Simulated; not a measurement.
**CH6ClGeSi (doublet): relaxing a cheap start**

Where does this start of CH6ClGeSi (doublet) end when it is relaxed?

Method: UKS PBE0/def2-SVP; program: unnamed code, Gaussian basis.

1 further run of the same task is left out (it didn't finish).

## Step 1: Starting geometry

10 atoms, charge 0, spin multiplicity 2.

Atoms are counted from 1 here; the program's logs count them from 0.

Bond lengths: C1–Si2 1.848 Å, C1–H5 1.139 Å, C1–H6 1.059 Å, C1–H7 1.133 Å, Si2–Cl3 2.095 Å, Si2–Ge4 2.312 Å, Ge4–H8 1.613 Å, Ge4–H9 1.530 Å, Ge4–H10 1.541 Å. Angles: Si2–C1–H5 108.9°, Si2–C1–H6 112.2°, Si2–C1–H7 106.2°, H5–C1–H6 112.4°, H5–C1–H7 104.6°, H6–C1–H7 112.1°, C1–Si2–Cl3 111.0°, C1–Si2–Ge4 111.5°, Cl3–Si2–Ge4 108.9°, Si2–Ge4–H8 108.4°, Si2–Ge4–H9 109.9°, Si2–Ge4–H10 109.4°, H8–Ge4–H9 108.5°, H8–Ge4–H10 108.6°, H9–Ge4–H10 112.0°.

The start is a generated structure. Sticks and bond lists go by distance. No spin-orbit coupling is included. 

## Step 2: The run

Contents of in.yaml:

```yaml
crystal:
  periodic: [false, false, false]
  atoms:
    - {symbol: C, position_ang: [-0.773600, -1.218800, 0.949500]}
    - {symbol: Si, position_ang: [0.598500, -0.573400, -0.107300]}
    - {symbol: Cl, position_ang: [0.829500, -1.739900, -1.832300]}
    - {symbol: Ge, position_ang: [0.229900, 1.622400, -0.729800]}
    - {symbol: H, position_ang: [-0.903500, -0.530600, 1.847600]}
    - {symbol: H, position_ang: [-0.618700, -2.227300, 1.233300]}
    - {symbol: H, position_ang: [-1.724600, -1.085900, 0.348000]}
    - {symbol: H, position_ang: [0.115500, 2.517200, 0.607000]}
    - {symbol: H, position_ang: [1.411200, 2.133400, -1.557500]}
    - {symbol: H, position_ang: [-1.099900, 1.719300, -1.502200]}
basis:
  gaussian: {orbitals: def2-SVP}
magnetization: {spin_polarized: true, initial_magnetization: 1}
hamiltonian: {xc: pbe0}
relax: {f_tol: 0.01, max_steps: 150}
```

On the command line:

```bash
$ dft run in.yaml --threads 1 --pin off --events-out ev --progress --plain --max-ram 16896MiB --backend cuda --devices 0, --max-vram 18GiB
```

What it wrote:

```text
Functional definition: PBE0
  name "PBE0"
  cite "Adamo & Barone, J. Chem. Phys. 110, 6158 (1999) doi:10.1063/1.478522"
  cite "Perdew, Burke & Ernzerhof, Phys. Rev. Lett. 77, 3865 (1996) doi:10.1103/PhysRevLett.77.3865"
  parent pbe
  parameter a = 0.25
  parameter kappa = 0.804
  parameter beta = 0.06672455060314922
  exchange = (1 - a)*pbe_x(kappa = kappa, mu = beta*pi^2/3) + a*exact_x
  correlation = pbe_c(beta = beta)
1182 factors; integrals over basis functions are off by at most 2.9e-4 eV
mean field evaluation 1: about -78019.3226 eV, gradient 2.9e1 eV
mean field evaluation 2: about -78017.5703 eV, gradient 3.3e1 eV
mean field evaluation 4: about -78023.3911 eV, gradient 9.8e-1 eV
mean field evaluation 8: about -78023.4040 eV, gradient 2.7e-2 eV
mean field evaluation 16: about -78023.4040 eV, gradient 2.7e-5 eV
mean field -78023.40399418 eV, -2867.3072106235 hartree, gradient 2.7e-5 eV, S^2 0.752562; 0 other end points of the search recorded, 0 dependent functions left out
the calculation of the forces begins
reference -78023.40402347 eV, -2867.3072116997 hartree; 38, 37 occupied and 74, 75 virtual orbitals, 1182 factors
relax step   1: F+E_penalty+E_count = -78023.40399418 eV  Δ(F+E_penalty+E_count) = +0.000e0 eV  max|allowed force component| = 2.342e0 eV/Å  Δτ_max = 0.0000 Å  (29 SCF iters, accepted)
these checks for a lower state are left out or cut short: starts, cluster_reference, orbital_swaps, neighbouring_geometries, increment
1182 factors; integrals over basis functions are off by at most 3.3e-4 eV
mean field -78023.56897802 eV, -2867.3132736678 hartree, gradient 1.4e-5 eV, S^2 0.752564; 0 other end points of the search recorded, 0 dependent functions left out
the calculation of the forces begins
reference -78023.56900796 eV, -2867.3132747680 hartree; 38, 37 occupied and 74, 75 virtual orbitals, 1182 factors
relax step   2: F+E_penalty+E_count = -78023.56897802 eV  Δ(F+E_penalty+E_count) = -1.650e-1 eV  max|allowed force component| = 8.558e-1 eV/Å  Δτ_max = 0.1568 Å  (31 SCF iters, accepted)
these checks for a lower state are left out or cut short: starts, cluster_reference, orbital_swaps, neighbouring_geometries, increment
1182 factors; integrals over basis functions are off by at most 3.4e-4 eV
mean field -78023.59029347 eV, -2867.3140569961 hartree, gradient 4.4e-5 eV, S^2 0.752541; 0 other end points of the search recorded, 0 dependent functions left out
the calculation of the forces begins
reference -78023.59032338 eV, -2867.3140580952 hartree; 38, 37 occupied and 74, 75 virtual orbitals, 1182 factors
relax step   3: F+E_penalty+E_count = -78023.59029347 eV  Δ(F+E_penalty+E_count) = -2.132e-2 eV  max|allowed force component| = 1.409e-1 eV/Å  Δτ_max = 0.0407 Å  (29 SCF iters, accepted)
these checks for a lower state are left out or cut short: starts, cluster_reference, orbital_swaps, neighbouring_geometries, increment
1182 factors; integrals over basis functions are off by at most 3.5e-4 eV
mean field evaluation 32: about -78023.5930 eV, gradient 4.5e-2 eV
mean field -78023.59301444 eV, -2867.3141569900 hartree, gradient 3.1e-5 eV, S^2 0.752549; 0 other end points of the search recorded, 0 dependent functions left out
the calculation of the forces begins
reference -78023.59304441 eV, -2867.3141580914 hartree; 38, 37 occupied and 74, 75 virtual orbitals, 1182 factors
relax step   4: F+E_penalty+E_count = -78023.59301444 eV  Δ(F+E_penalty+E_count) = -2.721e-3 eV  max|allowed force component| = 2.511e-2 eV/Å  Δτ_max = 0.0257 Å  (29 SCF iters, accepted)
these checks for a lower state are left out or cut short: starts, cluster_reference, orbital_swaps, neighbouring_geometries, increment
1182 factors; integrals over basis functions are off by at most 3.5e-4 eV
mean field -78023.59375222 eV, -2867.3141841027 hartree, gradient 3.1e-5 eV, S^2 0.752554; 0 other end points of the search recorded, 0 dependent functions left out
the calculation of the forces begins
reference -78023.59378228 eV, -2867.3141852073 hartree; 38, 37 occupied and 74, 75 virtual orbitals, 1182 factors
relax step   5: F+E_penalty+E_count = -78023.59375222 eV  Δ(F+E_penalty+E_count) = -7.378e-4 eV  max|allowed force component| = 3.072e-2 eV/Å  Δτ_max = 0.0232 Å  (28 SCF iters, accepted)
these checks for a lower state are left out or cut short: starts, cluster_reference, orbital_swaps, neighbouring_geometries, increment
1182 factors; integrals over basis functions are off by at most 3.5e-4 eV
mean field -78023.59409151 eV, -2867.3141965713 hartree, gradient 1.8e-5 eV, S^2 0.752559; 0 other end points of the search recorded, 0 dependent functions left out
the calculation of the forces begins
reference -78023.59412164 eV, -2867.3141976786 hartree; 38, 37 occupied and 74, 75 virtual orbitals, 1182 factors
relax step   6: F+E_penalty+E_count = -78023.59409151 eV  Δ(F+E_penalty+E_count) = -3.393e-4 eV  max|allowed force component| = 3.635e-2 eV/Å  Δτ_max = 0.0190 Å  (26 SCF iters, accepted)
these checks for a lower state are left out or cut short: starts, cluster_reference, orbital_swaps, neighbouring_geometries, increment
1182 factors; integrals over basis functions are off by at most 3.5e-4 eV
mean field -78023.59415206 eV, -2867.3141987968 hartree, gradient 2.4e-5 eV, S^2 0.752555; 0 other end points of the search recorded, 0 dependent functions left out
the calculation of the forces begins
reference -78023.59418221 eV, -2867.3141999044 hartree; 38, 37 occupied and 74, 75 virtual orbitals, 1182 factors
relax step   7: F+E_penalty+E_count = -78023.59415206 eV  Δ(F+E_penalty+E_count) = -6.056e-5 eV  max|allowed force component| = 1.103e-2 eV/Å  Δτ_max = 0.0060 Å  (26 SCF iters, accepted)
these checks for a lower state are left out or cut short: starts, cluster_reference, orbital_swaps, neighbouring_geometries, increment
1182 factors; integrals over basis functions are off by at most 3.5e-4 eV
mean field -78023.59417042 eV, -2867.3141994713 hartree, gradient 1.8e-5 eV, S^2 0.752556; 0 other end points of the search recorded, 0 dependent functions left out
the calculation of the forces begins
reference -78023.59420057 eV, -2867.3142005792 hartree; 38, 37 occupied and 74, 75 virtual orbitals, 1182 factors
relax step   8: F+E_penalty+E_count = -78023.59417042 eV  Δ(F+E_penalty+E_count) = -1.836e-5 eV  max|allowed force component| = 4.377e-3 eV/Å  Δτ_max = 0.0045 Å  (25 SCF iters, accepted)
1182 factors; integrals over basis functions are off by at most 3.5e-4 eV
mean field evaluation 64: about -78023.5856 eV, gradient 3.0e-1 eV
mean field -78023.59417042 eV, -2867.3141994713 hartree, gradient 1.8e-5 eV, S^2 0.752556; 1 other end points of the search recorded, 0 dependent functions left out
the calculation of the forces begins
reference -78023.59420057 eV, -2867.3142005792 hartree; 38, 37 occupied and 74, 75 virtual orbitals, 1182 factors
Total energy: -78023.59420057 eV, -2867.3142005792 hartree
Atom 0 at    -0.811891    -1.262147     0.973149 Å, force     0.000358    -0.000191    -0.001577 eV/Å
Atom 1 at     0.591880    -0.552012    -0.060097 Å, force     0.000129    -0.001481     0.004377 eV/Å
Atom 2 at     0.778151    -1.717395    -1.788054 Å, force    -0.000784    -0.000537    -0.000439 eV/Å
Atom 3 at     0.252257     1.712134    -0.745492 Å, force    -0.000350     0.002503    -0.001226 eV/Å
Atom 4 at    -0.943532    -0.671656     1.893373 Å, force     0.000085    -0.000444    -0.001660 eV/Å
Atom 5 at    -0.596546    -2.304366     1.254171 Å, force     0.000197     0.001521    -0.001255 eV/Å
Atom 6 at    -1.755879    -1.245330     0.403939 Å, force     0.000903     0.000078     0.001606 eV/Å
Atom 7 at     0.155818     2.618488     0.497976 Å, force    -0.000331    -0.000969    -0.000353 eV/Å
Atom 8 at     1.440139     2.173835    -1.606056 Å, force    -0.000443    -0.000813     0.000340 eV/Å
Atom 9 at    -1.046097     1.864848    -1.566609 Å, force     0.000237     0.000332     0.000187 eV/Å
Dipole moment:    -0.178745     0.083586     0.323724 e Å
```

Run time: 32 s. Hardware: 1 × NVIDIA H100 80GB HBM3 with 1 thread of AMD EPYC 7R13 (Zen 3), shared host; peak host memory 2.5 GiB.

Step by step:

| step | energy from step 1 (eV) | largest force component (eV/Å) |
| --- | --- | --- |
| 1 | 0.0000 | 2.3423 |
| 2 | -0.1650 | 0.8558 |
| 3 | -0.1863 | 0.1409 |
| 4 | -0.1890 | 0.0251 |
| 5 | -0.1898 | 0.0307 |
| 6 | -0.1901 | 0.0364 |
| 7 | -0.1902 | 0.0110 |
| 8 | -0.1902 | 0.0044 |

Distances of close pairs at the start and the end, largest changes first:

| bond | before (Å) | after (Å) | change (Å) |
| --- | --- | --- | --- |
| Si2–Ge4 | 2.312 | 2.390 | +0.078 |
| Ge4–H8 | 1.613 | 1.542 | -0.071 |
| C1–H6 | 1.059 | 1.101 | +0.042 |
| C1–H5 | 1.139 | 1.101 | -0.038 |
| C1–Si2 | 1.848 | 1.882 | +0.034 |
| C1–H7 | 1.133 | 1.102 | -0.031 |
| Ge4–H9 | 1.530 | 1.538 | +0.008 |
| Ge4–H10 | 1.541 | 1.544 | +0.003 |

Mulliken charges at the end point, from the report:

| atom | value (e) |
| --- | --- |
| C1 | -0.35 |
| Si2 | 0.34 |
| Cl3 | -0.27 |
| Ge4 | 0.12 |
| H5 | 0.09 |
| H6 | 0.10 |
| H7 | 0.10 |
| H8 | -0.05 |
| H9 | -0.03 |
| H10 | -0.04 |

At the end: Bond lengths: C1–Si2 1.882 Å, C1–H5 1.101 Å, C1–H6 1.101 Å, C1–H7 1.102 Å, Si2–Cl3 2.093 Å, Si2–Ge4 2.390 Å, Ge4–H8 1.542 Å, Ge4–H9 1.538 Å, Ge4–H10 1.544 Å. Angles: Si2–C1–H5 110.2°, Si2–C1–H6 110.6°, Si2–C1–H7 110.5°, H5–C1–H6 108.5°, H5–C1–H7 108.7°, H6–C1–H7 108.3°, C1–Si2–Cl3 108.0°, C1–Si2–Ge4 114.1°, Cl3–Si2–Ge4 107.7°, Si2–Ge4–H8 109.5°, Si2–Ge4–H9 109.6°, Si2–Ge4–H10 111.5°, H8–Ge4–H9 108.9°, H8–Ge4–H10 108.6°, H9–Ge4–H10 108.8°.

## Step 3: Summary of results

| quantity | value |
| --- | --- |
| steps | 8 |
| energy gained | 0.190 eV |
| shift from the start (rms) | 0.117 Å |
| total energy | -78023.5942 eV |
| dipole moment | 1.82 D |
| ⟨S²⟩ | 0.753 |

**Reading.** The bonds of the start are those of the end. Si2–Ge4 went from 2.312 to 2.390 Å. No vibrations were run, so this is a stationary point, not a proven minimum, and this spin need not be the ground state's.
